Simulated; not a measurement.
# Li5NCl2: normal modes, part 2 of 2

This session takes Li5NCl2 and sets out to relax the cell and compute the harmonic modes.

DFT PBE, scalar-relativistic, plane waves, PAW. The steps go on from the part before.

### 4 Changing settings: basis.precision f64, occupations.width 0.005, eigensolver.kind davidson

Input file input.yaml:

```yaml
crystal:
  lattice:
    - [1.8234800131, 1.0527866764, 9.5974190408]
    - [-1.8234800131, 1.0527866764, 9.5974190408]
    - [0.0, -2.1055733529, 9.5974190408]
  atoms:
    - { symbol: Li, position: [0.5, 0.5, 0.5] }
    - { symbol: Li, position: [0.9335175548, 0.9335175548, 0.9335175548] }
    - { symbol: Li, position: [0.0664824452, 0.0664824452, 0.0664824452] }
    - { symbol: Li, position: [0.6741540141, 0.6741540141, 0.6741540141] }
    - { symbol: Li, position: [0.3258459859, 0.3258459859, 0.3258459859] }
    - { symbol: "N", position: [0.0, 0.0, 0.0] }
    - { symbol: Cl, position: [0.2183386474, 0.2183386474, 0.2183386474] }
    - { symbol: Cl, position: [0.7816613526, 0.7816613526, 0.7816613526] }
basis:
  ecutwfc: 420
  precision: f64
kpoints:
  mp_grid: { grid: [12, 12, 12] }
hamiltonian:
  xc: pbe
scf:
  occupations: { method: gaussian, width: 0.005 }
  eigensolver: { kind: davidson }
output:
  forces: true
  eigenvalues: true
  stress: true
```

On the command line:

```
$ dft run input.yaml --threads 2 --pin off --max-ram 5120MiB --backend cpu --events-out ev --progress --plain --runs-dir out
```

What it wrote, cut to the lines that bear on the results:

```text
Warning: RAYON_NUM_THREADS=2 ignored (pool sized by the plan → 2); use --threads N
[...]
Pseudopotentials: kind: paw
Pseudopotential: Li, paw, valence charge 3, recommended cutoff 420 eV (normal), Li.paw
Pseudopotential: N, paw, valence charge 5, recommended cutoff 420 eV (normal), N.paw
Pseudopotential: Cl, paw, valence charge 7, recommended cutoff 420 eV (normal), Cl.paw
Functional definition: PBE
[...]
Crystal: 8 atoms, lattice volume = 110.547 Å³
[...]
--- Stress (GPa, compression-positive) ---
        0.027202       0.000000       0.000000
        0.000000       0.027202       0.000000
        0.000000       0.000000       0.017353
  P = ⅓ Tr σ = 0.0239 GPa (0.239 kbar)
--- Band table (eV; the first three rows and the last of 189) ---
  k-point 0: bands = ["-43.0298", "-41.1778", "-41.1770", "-40.0967", "-39.8148", "-12.7150", "-12.4388", "-7.0618", "-1.6921", "-0.5200", "0.2976", "0.2976", "0.4227", "0.4227", "2.6804", "4.3734", "4.3734", "6.4447", "7.4216", "8.8572"]
[...]
```

Wall time 15 s (2 threads of Arm Neoverse V2, shared host); peak memory 0.56 GiB.

```csv
run,ending,energy change,pressure (GPa),gap (eV),force (eV/Å),cycles,time
step 3,converged,0,0.0,2.07,0.00,-,62 s
variant,converged,0.0 meV/atom (σ→0),0.0,2.07,0.00,7,15 s
```

The changed input (arithmetic precision, smearing and solver) leaves the energy the same to the digits printed.

### 5 The undisturbed cell

Input file input.yaml:

```yaml
crystal:
  lattice:
    - [1.8234800131, 1.0527866764, 9.5974190408]
    - [-1.8234800131, 1.0527866764, 9.5974190408]
    - [0.0, -2.1055733529, 9.5974190408]
  atoms:
    - { symbol: Li, position: [0.5, 0.5, 0.5] }
    - { symbol: Li, position: [0.9335175548, 0.9335175548, 0.9335175548] }
    - { symbol: Li, position: [0.0664824452, 0.0664824452, 0.0664824452] }
    - { symbol: Li, position: [0.6741540141, 0.6741540141, 0.6741540141] }
    - { symbol: Li, position: [0.3258459859, 0.3258459859, 0.3258459859] }
    - { symbol: "N", position: [0.0, 0.0, 0.0] }
    - { symbol: Cl, position: [0.2183386474, 0.2183386474, 0.2183386474] }
    - { symbol: Cl, position: [0.7816613526, 0.7816613526, 0.7816613526] }
basis:
  ecutwfc: 420
kpoints:
  mp_grid: { grid: [12, 12, 12] }
hamiltonian:
  xc: pbe
scf:
  occupations: { method: gaussian, width: 0.05 }
output:
  forces: true
  stress: true
  eigenvalues: true
  write_density: true
  write_potential: true
  elf: true
  volumetric_format: npy
```

On the command line:

```
$ dft run input.yaml --threads 2 --pin off --max-ram 5120MiB --backend cpu --events-out ev --progress --plain --runs-dir out
```

What it wrote:

```text
Warning: RAYON_NUM_THREADS=2 ignored (pool sized by the plan → 2); use --threads N
basis.fft_grid_basis auto: the FFT boxes are laid along the combinations [[1, -1, 0], [0, 1, 0], [0, -1, 1]] of the cell's own vectors, 3.647, 9.826 and 3.647 Å long. The dense box has 25×72×25 points. Along the cell's own vectors, as sized, it would have 72×72×72, 8.29 times as many. Of the 12 symmetry operations that the crystal satisfies within crystal.symmetry.tolerance (time reversal apart; of a slab, those that keep its plane) the dense box along the cell's own vectors carries 12, and the one as laid loses 8 of those. basis.fft_grid_basis: typed keeps the cell's own vectors: state it where this run's energies or levels are differenced outside the engine with another run's, or held beside a run that keeps those vectors. Those combinations have planes normal to reciprocal vector 3, as the cell's own vectors have. Each planar average written beside output.write_density, output.write_potential has a row for each plane of the box: 25. The volumetric files lie along those combinations, not along the cell's own vectors: a cube or XSF file states them, and fields.json those of NumPy files.
Engine: dft, aarch64-unknown-linux-gnu
Pseudopotentials: kind: paw
Pseudopotential: Li, paw, valence charge 3, recommended cutoff 420 eV (normal), Li.paw
Pseudopotential: N, paw, valence charge 5, recommended cutoff 420 eV (normal), N.paw
Pseudopotential: Cl, paw, valence charge 7, recommended cutoff 420 eV (normal), Cl.paw
Functional definition: PBE
  parameter kappa = 0.804
  parameter beta = 0.06672455060314922
  exchange = pbe_x(kappa = kappa, mu = beta*pi^2/3)
  correlation = pbe_c(beta = beta)
Crystal: 8 atoms, lattice volume = 110.547 Å³
Basis set: ecut = 420 eV, 2139 PW (Γ), FFT grids on a1−a2, a2, −a2+a3, exchange–correlation on 50×144×50 points (8 copies of the dense FFT grid, shifted against one another)
Bands: 25, of which v1, the nominal top of the filled ones, is band 17 counted from 1 (16 counted from 0)
Symmetry: 12 space group operations
Space group: R-3m (ITA 166), of the structure as read, at distance tolerance 4.8e-5 Å
k-points: 189 of 1728
Non-local potential: Li, projectors of the file, l = 0: 3, l = 1: 2, l = 2: 1
Non-local potential: N, projectors of the file, l = 0: 2, l = 1: 2, l = 2: 1
Non-local potential: Cl, projectors of the file, l = 0: 2, l = 1: 2, l = 2: 2
PAW form: soft (Blöchl's): semilocal exchange-correlation on the pseudo side does not see the compensation charge
PAW one-centre angular grid: Li, 110 points (default); XC on 64 Gauss nodes
PAW one-centre angular grid: N, 110 points (default); XC on 64 Gauss nodes
PAW one-centre angular grid: Cl, 110 points (default); XC on 64 Gauss nodes
Initial density: superposition of atomic densities (neutral atoms: chi_scale 0, normalization atom), corrected by the library's trained network
Initial wavefunctions: pseudopotential atomic-orbital guess
Functional: x = pbe(κ = 0.804, μ = 0.2195149727645171), c = pbe(β = 0.06672455060314922)
SCF iter   1: F=—  HF=-3575.348643 eV  |F-HF|=—  |Δ(HF+E_count)|=         —  Δρ=1.40e-3  dr2=1.50e-2  ethr=1.77e-3  ⟨swp⟩=5.9  Hψ=22953  notcnv=0  defer=38
preconditioner: auto → Resta (q_TF=auto, 2.242 Å⁻¹)  ε∞=3.1  [insulator: Δε(μ)=2.227 eV  Ē_g=11.845 eV  σ=0.050 eV  W_gap=1.00  n_scr=24 (ndim 8)  ℏωp=17.3 eV  f_vac=0.000  D(μ)=0.00/eV (n_scr^D=0)  ε∞_Penn≈3.1]
SCF iter   2: F=—  HF=-3575.345372 eV  |F-HF|=—  |Δ(HF+E_count)|=   3.27e-3  Δρ=7.18e-4  dr2=4.94e-3  ethr=4.42e-5  ⟨swp⟩=1.0  Hψ=6242  notcnv=0  defer=179
SCF iter   3: F=—  HF=-3575.343977 eV  |F-HF|=—  |Δ(HF+E_count)|=   1.39e-3  Δρ=2.97e-4  dr2=4.59e-4  ethr=1.45e-5  ⟨swp⟩=2.0  Hψ=5227  notcnv=0  defer=179
SCF iter   4: F=—  HF=-3575.343832 eV  |F-HF|=—  |Δ(HF+E_count)|=   1.45e-4  Δρ=1.13e-4  dr2=1.92e-5  ethr=1.35e-6  ⟨swp⟩=2.1  Hψ=5652  notcnv=0  defer=179
SCF iter   5: F=—  HF=-3575.343875 eV  |F-HF|=—  |Δ(HF+E_count)|=   4.22e-5  Δρ=4.26e-5  dr2=2.77e-6  ethr=5.66e-8  ⟨swp⟩=2.5  Hψ=6081  notcnv=0  defer=222
SCF iter   6: F=—  HF=-3575.343875 eV  |F-HF|=—  |Δ(HF+E_count)|=   2.90e-7  Δρ=1.11e-5  dr2=1.61e-7  ethr=8.16e-9  ⟨swp⟩=2.0  Hψ=6027  notcnv=0  defer=225
SCF iter   7: F=-3575.343875 eV  HF=-3575.343875 eV  |F-HF|=3.47e-9  |Δ(HF+E_count)|=   6.07e-8  Δρ=2.30e-6  dr2=9.36e-9  ethr=2.94e-10  ⟨swp⟩=11.6  Hψ=29380  notcnv=0
SCF 1 converged in 7 iterations: F = -3575.343875 eV  dr2 = 9.36e-9
SCF converged after 7 iterations
Free energy (F): -3575.343875 eV
Harris-Foulkes:  -3575.343875 eV  (|F-HF|=3.47e-9)
Internal energy: -3575.343875 eV  (E = F + TS)
E sigma→0 (E₀):  -3575.343875 eV
Fermi energy:    5.411099 eV
--- Per-component energies (eV) ---
  E_band       = -463.169960
  E_kinetic    = 565.052153
  E_local      = -1311.036272  (includes V_loc(G=0)·N_el)
  E_nonlocal   = -63.368866
  E_hartree    = 407.827440
  E_xc         = -331.035055
  E_vxc        = -393.560475  (∫ρ·V_xc dr)
  E_paw        = -1550.733939  (= ΣΔE_a)
  E_vpaw       = -75.913622  (= ΣTr[D̂ρ^β])
  E_aug_tail   = 0.000281  (compensation charges beyond the density's cutoff)
  E_ewald      = -1292.049617
  E_smearing   = -0.000000  (= −TS)
  E_closure    = 0.000000  (closes the sum)
  Σ components = -3575.343875   (vs F -3575.343875, Δ=0.00e0)
--- Forces (eV/Å), atoms counted from 1 ---
  atom   1  Li     0.00000000    -0.00000000    -0.00000000
  atom   2  Li    -0.00000000    -0.00000000     0.00028195
  atom   3  Li     0.00000000     0.00000000    -0.00028195
  atom   4  Li    -0.00000000    -0.00000000     0.00365184
  atom   5  Li     0.00000000     0.00000000    -0.00365184
  atom   6  N      0.00000000     0.00000000    -0.00000000
  atom   7  Cl    -0.00000000     0.00000000    -0.00089556
  atom   8  Cl     0.00000000    -0.00000000     0.00089556
  max |Σ_I F_I| component: 1.73e-18 eV/Å
--- Stress (GPa, compression-positive) ---
        0.027228       0.000000       0.000000
        0.000000       0.027228       0.000000
        0.000000       0.000000       0.017457
  P = ⅓ Tr σ = 0.0240 GPa (0.240 kbar)
--- Band table (eV; the first three rows and the last of 189) ---
  k-point 0: bands = ["-43.0299", "-41.1777", "-41.1769", "-40.0966", "-39.8147", "-12.7150", "-12.4388", "-7.0618", "-1.6921", "-0.5201", "0.2976", "0.2976", "0.4227", "0.4227", "2.6805", "4.3735", "4.3735", "6.4447", "7.4216", "8.8571", "9.5983", "10.5304", "10.5304", "11.7627", "11.7627"]
  k-point 1: bands = ["-43.0298", "-41.1776", "-41.1768", "-40.0923", "-39.8189", "-12.6882", "-12.4174", "-7.0544", "-1.6659", "-0.5212", "0.0997", "0.2345", "0.2514", "0.4034", "2.7207", "4.1916", "4.2955", "6.6712", "7.6564", "9.0137", "9.4869", "10.4138", "10.6626", "11.6237", "11.7263"]
  k-point 2: bands = ["-43.0295", "-41.1772", "-41.1765", "-40.0797", "-39.8311", "-12.6128", "-12.3585", "-7.0342", "-1.5968", "-0.6407", "-0.2706", "-0.1666", "0.0861", "0.3332", "2.8348", "3.7897", "4.0967", "7.1850", "8.0609", "9.1011", "9.5711", "10.2333", "10.9563", "11.1225", "11.3532"]
  k-point 188: bands = ["-43.0299", "-41.1777", "-41.1769", "-40.0966", "-39.8147", "-12.7150", "-12.4389", "-7.0606", "-1.7661", "-0.3697", "0.2970", "0.2970", "0.4233", "0.4233", "2.5066", "4.3738", "4.3738", "7.1100", "7.1319", "8.1347", "10.0932", "10.4440", "10.4440", "11.9978", "11.9978"]
```

Wall time 16 s (2 threads of Arm Neoverse V2, shared host); peak memory 0.65 GiB.

The maps below are laid out on this run's own conventional cell (a, b, c = 3.647, 3.647, 28.792 Å).

Density in a lattice plane of the grid's cell (edges 3.65 and 28.79 Å, at 0.000 of the third edge), which holds Li and N and Cl.

Values in e/Å³, 12 rows by 6 columns:
```
1.49 0.08 0.09 0.13 0.09 0.08
0.10 0.07 0.05 0.05 0.05 0.07
0.74 0.39 0.09 0.03 0.09 0.39
6.42 0.24 0.22 0.34 0.21 0.23
0.02 0.03 0.09 0.15 0.09 0.03
9.10 0.30 0.05 0.05 0.05 0.30
0.02 0.03 0.09 0.15 0.09 0.03
6.42 0.23 0.21 0.34 0.22 0.24
0.74 0.39 0.09 0.03 0.09 0.39
0.10 0.07 0.05 0.05 0.05 0.07
1.49 0.08 0.09 0.13 0.09 0.08
3.45 1.53 0.22 0.08 0.22 1.53
```
Columns run along the first of these edges and rows up along the second, over one cell in 6 and 12 even steps from the bottom left corner. Atoms in the plane (fractional): Li at (1.00, 0.50), Li at (0.00, 0.93), Li at (1.00, 0.07), Li at (0.00, 0.67), Li at (0.00, 0.33), N at (0.00, 0.00), Cl at (0.00, 0.22), Cl at (1.00, 0.78).

ELF in the same plane.

Ten even steps from '0' (0.02) to '9' (0.96):
```
301010
006860
002420
896069
883038
004640
005650
000000
017871
920002
017871
000000
005650
004640
883038
896069
002420
006860
301010
086068
```
Columns run along the first of these edges and rows up along the second, over one cell in 6 and 20 even steps from the bottom left corner. Atoms in the plane (fractional): Li at (1.00, 0.50), Li at (0.00, 0.93), Li at (1.00, 0.07), Li at (0.00, 0.67), Li at (0.00, 0.33), N at (0.00, 0.00), Cl at (0.00, 0.22), Cl at (1.00, 0.78).

Both are smooth fields of the valence electrons: close to the nuclei they are not physical.

Outside the cores ELF peaks at 0.88 in the shell around Cl, 0.8 Å from Cl; 0.84 in the shell around N, 0.7 Å from N.

The reference gives a free energy of -3575.3439 eV, pressure 0.02 GPa, largest force 0.004 eV/Å and gap on the mesh 2.07 eV.

### 6 Changed: occupations.width 0.15

Edit input.yaml of step 5 so:

```diff
@@ -21,10 +21,6 @@
 scf:
-  occupations: { method: gaussian, width: 0.05 }
+  occupations: { method: gaussian, width: 0.15 }
 output:
   forces: true
+  eigenvalues: true
   stress: true
-  eigenvalues: true
-  write_density: true
-  write_potential: true
-  elf: true
-  volumetric_format: npy
```

On the command line:

```
$ dft run input.yaml --threads 2 --pin off --max-ram 5120MiB --backend cpu --events-out ev --progress --plain --runs-dir out
```

What it wrote, cut to the lines that bear on the results:

```text
Warning: RAYON_NUM_THREADS=2 ignored (pool sized by the plan → 2); use --threads N
[...]
Pseudopotentials: kind: paw
Pseudopotential: Li, paw, valence charge 3, recommended cutoff 420 eV (normal), Li.paw
Pseudopotential: N, paw, valence charge 5, recommended cutoff 420 eV (normal), N.paw
Pseudopotential: Cl, paw, valence charge 7, recommended cutoff 420 eV (normal), Cl.paw
Functional definition: PBE
[...]
Crystal: 8 atoms, lattice volume = 110.547 Å³
[...]
  atom   5  Li     0.00000000     0.00000000    -0.00365160
  atom   6  N      0.00000000    -0.00000000     0.00000000
  atom   7  Cl    -0.00000000     0.00000000    -0.00089465
  atom   8  Cl     0.00000000    -0.00000000     0.00089465
[...]
--- Stress (GPa, compression-positive) ---
        0.027225       0.000000       0.000000
        0.000000       0.027225       0.000000
        0.000000       0.000000       0.017448
  P = ⅓ Tr σ = 0.0240 GPa (0.240 kbar)
--- Band table (eV; the first three rows and the last of 189) ---
[... band rows left out ...]
[...]
```

It took 11 s on 2 threads of Arm Neoverse V2, shared host; peak memory 0.64 GiB.

```csv
run,ending,energy change,pressure (GPa),gap (eV),force (eV/Å),cycles,time
step 5,converged,0,0.0,2.07,0.00,7,16 s
variant,converged,0.0 meV/atom (σ→0),0.0,2.07,0.00,7,11 s
```

The changed input (smearing) leaves the energy the same to the digits printed.

### 7 Zone-centre phonons by finite displacements

Edit input.yaml of step 5 so:

```diff
@@ -23,8 +23,8 @@
 output:
-  forces: true
-  stress: true
   eigenvalues: true
-  write_density: true
-  write_potential: true
-  elf: true
-  volumetric_format: npy
+phonons:
+  method: fd
+  supercell: [1, 1, 1]
+  amplitude: 0.02
+  eigenvectors: true
+  dielectric: false
```

On the command line:

```
$ dft run input.yaml --threads 2 --pin off --max-ram 5120MiB --backend cpu --events-out ev --progress --plain --runs-dir out
```

What it wrote, cut to the lines that bear on the results:

```text
Warning: RAYON_NUM_THREADS=2 ignored (pool sized by the plan → 2); use --threads N
[...]
Pseudopotentials: kind: paw
Pseudopotential: Li, paw, valence charge 3, recommended cutoff 420 eV (normal), Li.paw
Pseudopotential: N, paw, valence charge 5, recommended cutoff 420 eV (normal), N.paw
Pseudopotential: Cl, paw, valence charge 7, recommended cutoff 420 eV (normal), Cl.paw
Functional definition: PBE
[...]
Crystal: 8 atoms, lattice volume = 110.547 Å³
[...]
  ASR residual per site (eV/Å²): 8.17e-5 1.89e-4 1.89e-4 7.33e-5 7.33e-5 2.46e-4 1.22e-4 1.22e-4
  Γ frequencies (cm⁻¹): 0.00 0.00 0.00 95.23 95.23 110.61 110.61 149.59 174.95 175.60 175.60 214.84 250.89 250.89 282.23 282.23 309.60 388.72 388.72 464.03 547.74 577.74 577.74 641.29
  density of states and harmonic sums: on the 20×20×20 q-mesh, interpolated from the force constants of a 1×1×1 supercell (no non-analytic term)
  largest difference from the sums on the solved wave vectors: F 4.09e-1 eV, S 6.67e-4 and C_V 2.58e-4 eV/K
[...]
```

Run time: 5.9 min. Hardware: 2 threads of Arm Neoverse V2, shared host; peak memory 1.6 GiB.

Wavenumbers in cm⁻¹, from the file of eigenvectors (i: imaginary; no LO–TO term): 1: 0, 2: 0, 3: 0, 4: 95, 5: 95, 6: 111, 7: 111, 8: 150, 9: 175, 10: 176, 11: 176, 12: 215, 13: 251, 14: 251, 15: 282, 16: 282, 17: 310, 18: 389, 19: 389, 20: 464, 21: 548, 22: 578, 23: 578, 24: 641. Three modes near zero are the rigid translations.

### 8 Results

What follows sums up all 2 parts. Changes of volume or cell count from the first structure of part 1.

| quantity | value |
| --- | --- |
| relaxed cell (conventional) | a = 3.647 Å, b = 3.647 Å, c = 28.792 Å, α = 90.00°, β = 90.00°, γ = 120.00° |
| space group (0.01 Å) | R-3m (No. 166) |
| volume | 13.82 Å³/atom |
| formation energy (elements from runs with the same settings, not shown) | -1.13 eV/atom |
| modes | 24 from 0 to 641 cm⁻¹ |
| step 4, run with basis.precision f64, occupations.width 0.005, eigensolver.kind davidson (against step 3) | 0.0 meV/atom |
| step 6, run with occupations.width 0.15 (against step 5) | 0.0 meV/atom |

What this shows: Relaxation raised the volume by 3.0 %. No mode of this cell is imaginary beyond 10 cm⁻¹; other wave vectors were not probed.
